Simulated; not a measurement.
# GaBHCl (triplet): correlated methods under varied settings at distance Ga2–Cl3 = 4.637 Å

Aim: run GaBHCl (triplet) at one geometry under a spread of methods and options, and see what each costs and gives.

Program: an electronic-structure code, Gaussian basis. Level of theory: the settings change from run to run. These are calculated values, not measurements.

40 further runs of the same task are left out: 1 for a known fault of the program, 34 that didn't finish, 5 set aside as unsound or not needed.

### 1 The system

The geometry derives from a PBE0/def2-TZVP stationary point (not a proven minimum). One bond is set to the value named and the two fragments are kept rigid. No spin-orbit coupling is included. The filled d shell of Ga may be among the frozen orbitals whatever the setting's name suggests; the logs give the count.

4 atoms, charge 0, spin multiplicity 3.

Atoms are counted from 1 here; the program's logs count them from 0.

Bond lengths: B1–Ga2 1.909 Å, B1–H4 1.183 Å. Angles: Ga2–B1–H4 148.6°.

### 2 MP2 on ROHF/cc-pVDZ

in.yaml reads:

```yaml
crystal:
  periodic: [false, false, false]
  atoms:
    - {symbol: B, position_ang: [0.000000, -0.209215, 1.801847]}
    - {symbol: Ga, position_ang: [0.000000, 0.231740, -0.055093]}
    - {symbol: Cl, position_ang: [0.000000, -0.179851, -4.673789]}
    - {symbol: H, position_ang: [0.000000, 0.157326, 2.927034]}
basis:
  gaussian: {orbitals: cc-pVDZ}
magnetization: {spin_polarized: false, initial_magnetization: 2}
correlation: {method: mp2, electrons: outside_noble_gas}
```

Launch:

```console
dft run in.yaml --threads 1 --pin off --events-out ev --progress --plain --max-ram 2393MiB
```

Log:

```text
Functional definition: HF
  name "HF"
  cite "Fock, Z. Phys. 61, 126 (1930) doi:10.1007/BF01340294"
  parent pbe
  exchange = exact_x
  correlation = 0
695 factors; integrals over basis functions are off by at most 7.1e-4 eV
mean field evaluation 1: about -65515.8541 eV, gradient 2.2e1 eV
mean field evaluation 2: about -65515.8673 eV, gradient 2.2e1 eV
mean field evaluation 4: about -65518.7894 eV, gradient 7.4e0 eV
mean field evaluation 8: about -65519.6640 eV, gradient 4.7e0 eV
mean field evaluation 16: about -65520.1635 eV, gradient 9.4e-2 eV
mean field evaluation 32: about -65518.8238 eV, gradient 4.0e-1 eV
mean field evaluation 64: about -65520.0999 eV, gradient 1.4e0 eV
mean field evaluation 96: about -65520.1372 eV, gradient 1.9e-1 eV
mean field evaluation 128: about -65520.0796 eV, gradient 3.3e0 eV
mean field evaluation 160: about -65520.1633 eV, gradient 7.5e-2 eV
mean field evaluation 192: about -65516.5509 eV, gradient 4.5e0 eV
mean field evaluation 224: about -65520.1503 eV, gradient 3.1e-1 eV
mean field evaluation 256: about -65519.3105 eV, gradient 9.1e0 eV
mean field evaluation 288: about -65520.1451 eV, gradient 7.8e-1 eV
mean field evaluation 320: about -65520.0743 eV, gradient 2.6e-1 eV
mean field evaluation 352: about -65520.1346 eV, gradient 6.4e-5 eV
mean field -65520.16465140 eV, -2407.8216397762 hartree, gradient 9.9e-7 eV, S^2 2.000000; 18 other end points of the search recorded, 0 dependent functions left out
mean field evaluation 384: about -65518.1230 eV, gradient 7.0e0 eV
unrestricted determinant -65520.64128893 eV, -2407.8391558826 hartree, S^2 2.6990
20 core orbitals not correlated: weight in the atoms' cores, before any rotation towards them, 0.997 or more for the frozen orbitals, at most 0.002 for the correlated occupied ones
reference -65520.16465140 eV, -2407.8216397762 hartree; 8, 6 occupied and 36, 38 virtual orbitals, 695 factors
second order -5.85926905 eV of doubles, -0.11967455 eV of singles
Total energy: -65526.14359500 eV, -2408.0413619008 hartree
```

Run time: 24 s. Hardware: 1 thread of AMD EPYC 7R43, shared host.

### 3 HF/cc-pVDZ

in.yaml, as its differences from that of step 2:

```diff
@@ -10,2 +10,3 @@
 magnetization: {spin_polarized: false, initial_magnetization: 2}
-correlation: {method: mp2, electrons: outside_noble_gas}
+hamiltonian: {xc: hf}
+output: {forces: true, orbitals: {seedname: orbitals}}
```

Same command.

Log:

```text
Functional definition: HF
  name "HF"
  cite "Fock, Z. Phys. 61, 126 (1930) doi:10.1007/BF01340294"
  parent pbe
  exchange = exact_x
  correlation = 0
695 factors; integrals over basis functions are off by at most 7.1e-4 eV
mean field evaluation 1: about -65515.8541 eV, gradient 2.2e1 eV
mean field evaluation 2: about -65515.8673 eV, gradient 2.2e1 eV
mean field evaluation 4: about -65518.7894 eV, gradient 7.4e0 eV
mean field evaluation 8: about -65519.6640 eV, gradient 4.7e0 eV
mean field evaluation 16: about -65520.1635 eV, gradient 9.4e-2 eV
mean field evaluation 32: about -65513.1155 eV, gradient 2.2e1 eV
mean field evaluation 64: about -65520.1095 eV, gradient 9.4e-1 eV
mean field evaluation 96: about -65519.9785 eV, gradient 2.2e0 eV
mean field evaluation 128: about -65518.2648 eV, gradient 3.3e0 eV
mean field evaluation 160: about -65520.1206 eV, gradient 5.1e-2 eV
mean field evaluation 192: about -65518.7478 eV, gradient 1.7e0 eV
mean field evaluation 224: about -65519.3083 eV, gradient 9.1e0 eV
mean field evaluation 256: about -65520.0745 eV, gradient 9.7e-2 eV
mean field evaluation 288: about -65520.1189 eV, gradient 2.0e-1 eV
mean field evaluation 320: about -65519.3289 eV, gradient 5.4e0 eV
mean field evaluation 352: about -65518.7506 eV, gradient 1.1e0 eV
mean field evaluation 384: about -65517.8928 eV, gradient 6.9e0 eV
mean field evaluation 416: about -65517.6480 eV, gradient 5.6e0 eV
mean field evaluation 448: about -65518.8236 eV, gradient 2.1e0 eV
mean field evaluation 480: about -65518.9003 eV, gradient 6.7e-1 eV
mean field -65520.16465140 eV, -2407.8216397762 hartree, gradient 1.4e-7 eV, S^2 2.000000; 8 other end points of the search recorded, 0 dependent functions left out
the calculation of the forces begins
reference -65520.16465140 eV, -2407.8216397762 hartree; 28, 26 occupied and 36, 38 virtual orbitals, 695 factors
Total energy: -65520.16465140 eV, -2407.8216397762 hartree
Atom 0 at     0.000000    -0.209215     1.801847 Å, force    -0.000000    -0.551044     3.418302 eV/Å
Atom 1 at     0.000000     0.231740    -0.055093 Å, force     0.000000     0.714325    -3.872696 eV/Å
Atom 2 at     0.000000    -0.179851    -4.673789 Å, force    -0.000000     0.005174     0.024851 eV/Å
Atom 3 at     0.000000     0.157326     2.927034 Å, force    -0.000000    -0.168456     0.429543 eV/Å
Dipole moment:    -0.000000    -0.223443     0.332483 e Å
```

Wall time 17 s (1 thread of AMD EPYC 7R43, shared host).

### 4 HF/cc-pVDZ

in.yaml, as its differences from that of step 3:

```diff
@@ -11,2 +11,3 @@
 hamiltonian: {xc: hf}
-output: {forces: true, orbitals: {seedname: orbitals}}
+accuracy: high
+output: {orbitals: {seedname: orbitals}}
```

The command is unchanged.

Log:

```text
Functional definition: HF
  name "HF"
  cite "Fock, Z. Phys. 61, 126 (1930) doi:10.1007/BF01340294"
  parent pbe
  exchange = exact_x
  correlation = 0
1262 factors; integrals over basis functions are off by at most 5.8e-9 eV
mean field evaluation 1: about -65515.8469 eV, gradient 2.2e1 eV
mean field evaluation 2: about -65515.8652 eV, gradient 2.2e1 eV
mean field evaluation 4: about -65518.7888 eV, gradient 7.3e0 eV
mean field evaluation 8: about -65519.6398 eV, gradient 4.9e0 eV
mean field evaluation 16: about -65520.1639 eV, gradient 4.8e-2 eV
mean field evaluation 32: about -65519.1588 eV, gradient 8.2e0 eV
mean field evaluation 64: about -65520.0773 eV, gradient 1.2e0 eV
mean field evaluation 96: about -65520.0850 eV, gradient 1.2e0 eV
mean field evaluation 128: about -65518.0667 eV, gradient 3.3e0 eV
mean field evaluation 160: about -65519.3628 eV, gradient 5.2e0 eV
mean field evaluation 192: about -65518.8176 eV, gradient 8.7e0 eV
mean field evaluation 224: about -65520.1245 eV, gradient 2.1e-1 eV
mean field evaluation 256: about -65519.8958 eV, gradient 3.2e0 eV
mean field evaluation 288: about -65520.0877 eV, gradient 1.0e0 eV
mean field evaluation 320: about -65520.0520 eV, gradient 1.6e0 eV
mean field evaluation 352: about -65518.3187 eV, gradient 6.6e0 eV
mean field evaluation 384: about -65517.6981 eV, gradient 3.7e0 eV
mean field evaluation 416: about -65516.3318 eV, gradient 2.4e0 eV
mean field evaluation 448: about -65517.8582 eV, gradient 1.2e1 eV
mean field evaluation 480: about -65520.1150 eV, gradient 5.8e-1 eV
mean field evaluation 512: about -65518.8335 eV, gradient 6.9e-2 eV
mean field -65520.16476251 eV, -2407.8216438595 hartree, gradient 9.5e-8 eV, S^2 2.000000; 8 other end points of the search recorded, 0 dependent functions left out
reference -65520.16476251 eV, -2407.8216438595 hartree; 28, 26 occupied and 36, 38 virtual orbitals, 1262 factors
Total energy: -65520.16476251 eV, -2407.8216438595 hartree
```

It took 15 s on 1 thread of AMD EPYC 7R43, shared host.

### 5 HF/def2-SVP

in.yaml, as its differences from that of step 4:

```diff
@@ -8,4 +8,4 @@
 basis:
-  gaussian: {orbitals: cc-pVDZ}
-magnetization: {spin_polarized: false, initial_magnetization: 2}
+  gaussian: {orbitals: def2-SVP, point_charges: [{charge: 0.50, position_ang: [3.456, -0.546, -0.560]}]}
+magnetization: {spin_polarized: true, initial_magnetization: 2}
 hamiltonian: {xc: hf}
```

Launched as before.

Log:

```text
Functional definition: HF
  name "HF"
  cite "Fock, Z. Phys. 61, 126 (1930) doi:10.1007/BF01340294"
  parent pbe
  exchange = exact_x
  correlation = 0
1202 factors; integrals over basis functions are off by at most 4.7e-9 eV
mean field evaluation 1: about -65504.4255 eV, gradient 1.6e1 eV
mean field evaluation 2: about -65504.4437 eV, gradient 1.6e1 eV
mean field evaluation 4: about -65506.3209 eV, gradient 8.4e0 eV
mean field evaluation 8: about -65507.6148 eV, gradient 2.1e0 eV
mean field evaluation 16: about -65510.0211 eV, gradient 5.7e-1 eV
mean field evaluation 32: about -65510.0733 eV, gradient 2.7e-5 eV
mean field evaluation 64: about -65510.1154 eV, gradient 6.0e-3 eV
mean field evaluation 96: about -65507.1385 eV, gradient 1.4e1 eV
mean field evaluation 128: about -65510.1125 eV, gradient 6.6e-3 eV
mean field evaluation 160: about -65510.1092 eV, gradient 1.8e-2 eV
mean field evaluation 192: about -65510.0991 eV, gradient 4.4e-2 eV
mean field evaluation 224: about -65509.0017 eV, gradient 4.6e0 eV
mean field evaluation 256: about -65509.7299 eV, gradient 5.9e-1 eV
mean field evaluation 288: about -65509.7444 eV, gradient 5.8e-1 eV
mean field evaluation 320: about -65509.7233 eV, gradient 5.8e-1 eV
mean field evaluation 352: about -65509.5748 eV, gradient 7.6e-1 eV
mean field evaluation 384: about -65510.0439 eV, gradient 1.0e-1 eV
mean field evaluation 416: about -65509.3236 eV, gradient 7.3e-1 eV
mean field evaluation 448: about -65508.7045 eV, gradient 8.5e0 eV
mean field evaluation 480: about -65510.1148 eV, gradient 9.9e-3 eV
mean field evaluation 512: about -65510.1095 eV, gradient 7.8e-3 eV
mean field evaluation 544: about -65510.0615 eV, gradient 4.8e-1 eV
mean field evaluation 576: about -65509.5689 eV, gradient 1.5e0 eV
mean field evaluation 608: about -65509.3755 eV, gradient 4.4e-1 eV
mean field evaluation 640: about -65509.2279 eV, gradient 7.4e-1 eV
mean field evaluation 672: about -65508.7152 eV, gradient 3.1e-1 eV
mean field evaluation 704: about -65508.0142 eV, gradient 4.0e0 eV
mean field evaluation 736: about -65510.1088 eV, gradient 5.3e-2 eV
mean field evaluation 768: about -65510.0549 eV, gradient 7.3e-1 eV
mean field -65510.11544163 eV, -2407.4523381286 hartree, gradient 3.9e-8 eV, S^2 3.022458; 5 other end points of the search recorded, 0 dependent functions left out
reference -65510.11544163 eV, -2407.4523381286 hartree; 28, 26 occupied and 41, 43 virtual orbitals, 1202 factors
Total energy: -65510.11544163 eV, -2407.4523381286 hartree
```

It took 34 s on 1 thread of AMD EPYC 7R43, shared host.

From the report: ⟨S²⟩ of the determinant 3.022 (pure triplet: 2.00). The determinant is far from a pure spin state, so its energy mixes those of several spin states (harmless only where they are near-degenerate, as at dissociation).

### 6 MP2 on UHF/cc-pVDZ

in.yaml, as its differences from that of step 5:

```diff
@@ -8,6 +8,4 @@
 basis:
-  gaussian: {orbitals: def2-SVP, point_charges: [{charge: 0.50, position_ang: [3.456, -0.546, -0.560]}]}
+  gaussian: {orbitals: cc-pVDZ}
 magnetization: {spin_polarized: true, initial_magnetization: 2}
-hamiltonian: {xc: hf}
-accuracy: high
-output: {orbitals: {seedname: orbitals}}
+correlation: {method: mp2, electrons: valence}
```

Launched as before.

Log:

```text
Functional definition: HF
  name "HF"
  cite "Fock, Z. Phys. 61, 126 (1930) doi:10.1007/BF01340294"
  parent pbe
  exchange = exact_x
  correlation = 0
695 factors; integrals over basis functions are off by at most 7.1e-4 eV
mean field evaluation 1: about -65515.9811 eV, gradient 1.6e1 eV
mean field evaluation 2: about -65515.9982 eV, gradient 1.6e1 eV
mean field evaluation 4: about -65518.1230 eV, gradient 7.0e0 eV
mean field evaluation 8: about -65518.8701 eV, gradient 1.2e0 eV
mean field evaluation 16: about -65520.6406 eV, gradient 1.2e-1 eV
mean field evaluation 32: about -65518.7486 eV, gradient 1.3e0 eV
mean field evaluation 64: about -65520.6845 eV, gradient 8.9e-10 eV
mean field evaluation 96: about -65520.6386 eV, gradient 1.7e-1 eV
mean field evaluation 128: about -65520.5818 eV, gradient 6.2e-1 eV
mean field evaluation 160: about -65520.6841 eV, gradient 1.7e-4 eV
mean field evaluation 192: about -65520.6331 eV, gradient 2.4e-1 eV
mean field evaluation 224: about -65520.6840 eV, gradient 7.4e-2 eV
mean field evaluation 256: about -65520.6845 eV, gradient 1.5e-3 eV
mean field evaluation 288: about -65520.4235 eV, gradient 1.7e0 eV
mean field evaluation 320: about -65520.6816 eV, gradient 1.4e-3 eV
mean field evaluation 352: about -65520.6838 eV, gradient 2.7e-3 eV
mean field evaluation 384: about -65518.2070 eV, gradient 1.0e1 eV
mean field evaluation 416: about -65518.9834 eV, gradient 1.9e0 eV
mean field evaluation 448: about -65520.6844 eV, gradient 4.0e-2 eV
mean field evaluation 480: about -65518.8313 eV, gradient 8.5e-3 eV
mean field evaluation 512: about -65520.5094 eV, gradient 1.5e0 eV
mean field -65520.68454501 eV, -2407.8407455142 hartree, gradient 1.2e-9 eV, S^2 3.021799; 21 other end points of the search recorded, 0 dependent functions left out
15 core orbitals not correlated: weight in the atoms' cores, before any rotation towards them, 1.000 or more for the frozen orbitals, at most 0.000 for the correlated occupied ones
reference -65520.68454501 eV, -2407.8407455142 hartree; 13, 11 occupied and 36, 38 virtual orbitals, 695 factors
second order -6.20809268 eV of doubles, -0.00000000 eV of singles
Total energy: -65526.89263769 eV, -2408.0688887122 hartree
```

Wall time 42 s (1 thread of AMD EPYC 7R43, shared host).

From the report: ⟨S²⟩ of the determinant 3.022 (pure triplet: 2.00). The determinant is far from a pure spin state, so its energy mixes those of several spin states (harmless only where they are near-degenerate, as at dissociation).

### 7 MP2 on UHF/cc-pVDZ

in.yaml, as its differences from that of step 6:

```diff
@@ -10,2 +10,4 @@
 magnetization: {spin_polarized: true, initial_magnetization: 2}
-correlation: {method: mp2, electrons: valence}
+hamiltonian: {pseudopotentials: {relativity: none}}
+correlation: {method: mp2, electrons: outside_noble_gas}
+output: {forces: true}
```

Launched as before.

Log:

```text
Functional definition: HF
  name "HF"
  cite "Fock, Z. Phys. 61, 126 (1930) doi:10.1007/BF01340294"
  parent pbe
  exchange = exact_x
  correlation = 0
695 factors; integrals over basis functions are off by at most 7.1e-4 eV
mean field evaluation 1: about -65515.9811 eV, gradient 1.6e1 eV
mean field evaluation 2: about -65515.9982 eV, gradient 1.6e1 eV
mean field evaluation 4: about -65518.1230 eV, gradient 7.0e0 eV
mean field evaluation 8: about -65518.8701 eV, gradient 1.2e0 eV
mean field evaluation 16: about -65520.6406 eV, gradient 1.2e-1 eV
mean field evaluation 32: about -65518.7486 eV, gradient 1.3e0 eV
mean field evaluation 64: about -65520.6845 eV, gradient 8.9e-10 eV
mean field evaluation 96: about -65520.6386 eV, gradient 1.7e-1 eV
mean field evaluation 128: about -65520.5818 eV, gradient 6.2e-1 eV
mean field evaluation 160: about -65520.6841 eV, gradient 1.7e-4 eV
mean field evaluation 192: about -65520.6331 eV, gradient 2.4e-1 eV
mean field evaluation 224: about -65520.6840 eV, gradient 7.4e-2 eV
mean field evaluation 256: about -65520.6845 eV, gradient 1.5e-3 eV
mean field evaluation 288: about -65520.4235 eV, gradient 1.7e0 eV
mean field evaluation 320: about -65520.6816 eV, gradient 1.4e-3 eV
mean field evaluation 352: about -65520.6838 eV, gradient 2.7e-3 eV
mean field evaluation 384: about -65518.2070 eV, gradient 1.0e1 eV
mean field evaluation 416: about -65518.9834 eV, gradient 1.9e0 eV
mean field evaluation 448: about -65520.6844 eV, gradient 4.0e-2 eV
mean field evaluation 480: about -65518.8313 eV, gradient 8.5e-3 eV
mean field evaluation 512: about -65520.5094 eV, gradient 1.5e0 eV
mean field -65520.68454501 eV, -2407.8407455142 hartree, gradient 1.2e-9 eV, S^2 3.021799; 21 other end points of the search recorded, 0 dependent functions left out
20 core orbitals not correlated: weight in the atoms' cores, before any rotation towards them, 0.997 or more for the frozen orbitals, at most 0.002 for the correlated occupied ones
reference -65520.68454501 eV, -2407.8407455142 hartree; 8, 6 occupied and 36, 38 virtual orbitals, 695 factors
second order -5.68196169 eV of doubles, -0.00000000 eV of singles
the calculation of the forces begins
Total energy: -65526.36650670 eV, -2408.0495537548 hartree
Atom 0 at     0.000000    -0.209215     1.801847 Å, force    -0.000000     0.426147     0.561435 eV/Å
Atom 1 at     0.000000     0.231740    -0.055093 Å, force     0.000000    -0.070352    -1.102754 eV/Å
Atom 2 at     0.000000    -0.179851    -4.673789 Å, force     0.000000     0.004652     0.051029 eV/Å
Atom 3 at     0.000000     0.157326     2.927034 Å, force     0.000000    -0.360448     0.490290 eV/Å
Dipole moment:     0.000000     0.132825    -0.261604 e Å
```

Wall time 49 s (1 thread of AMD EPYC 7R43, shared host).

From the report: ⟨S²⟩ of the determinant 3.022 (pure triplet: 2.00). The determinant is far from a pure spin state, so its energy mixes those of several spin states (harmless only where they are near-degenerate, as at dissociation).

### 8 CISD/cc-pVDZ

in.yaml reads:

```yaml
crystal:
  periodic: [false, false, false]
  atoms:
    - {symbol: B, position_ang: [0.000000, -0.209215, 1.801847]}
    - {symbol: Ga, position_ang: [0.000000, 0.231740, -0.055093]}
    - {symbol: Cl, position_ang: [0.000000, -0.179851, -4.673789]}
    - {symbol: H, position_ang: [0.000000, 0.157326, 2.927034]}
basis:
  gaussian: {orbitals: cc-pVDZ}
magnetization: {spin_polarized: false, initial_magnetization: 2}
correlation: {active_space: {ras: {orbitals: [6, 2, 36], electrons: 14, max_holes: 2, max_particles: 2}, fixed_orbitals: true}}
scf: {lower_state_search: off}
```

The command is unchanged.

Log:

```text
Functional definition: HF
  name "HF"
  cite "Fock, Z. Phys. 61, 126 (1930) doi:10.1007/BF01340294"
  parent pbe
  exchange = exact_x
  correlation = 0
these checks for a lower state are left out or cut short: stability, starts, cluster_reference, orbital_swaps, neighbouring_geometries, increment
695 factors; integrals over basis functions are off by at most 7.1e-4 eV
mean field evaluation 1: about -65515.8541 eV, gradient 2.2e1 eV
mean field evaluation 2: about -65515.8673 eV, gradient 2.2e1 eV
mean field evaluation 4: about -65518.7894 eV, gradient 7.4e0 eV
mean field evaluation 8: about -65519.6640 eV, gradient 4.7e0 eV
mean field evaluation 16: about -65520.1635 eV, gradient 9.4e-2 eV
mean field -65520.16465140 eV, -2407.8216397762 hartree, gradient 9.9e-7 eV, S^2 2.000000; 0 other end points of the search recorded, 0 dependent functions left out
reference -65520.16465140 eV, -2407.8216397762 hartree; 28, 26 occupied and 36, 38 virtual orbitals, 695 factors
state -65526.70242126 eV, -2408.0618983871 hartree
Total energy: -65526.70242126 eV, -2408.0618983871 hartree
Checks for a lower state left out: stability, starts, cluster_reference, orbital_swaps, neighbouring_geometries, increment
```

It took 18 s on 1 thread of AMD EPYC 7R43, shared host.

From the report: 204,058 determinants.

(Continued in part 2 of 2.)
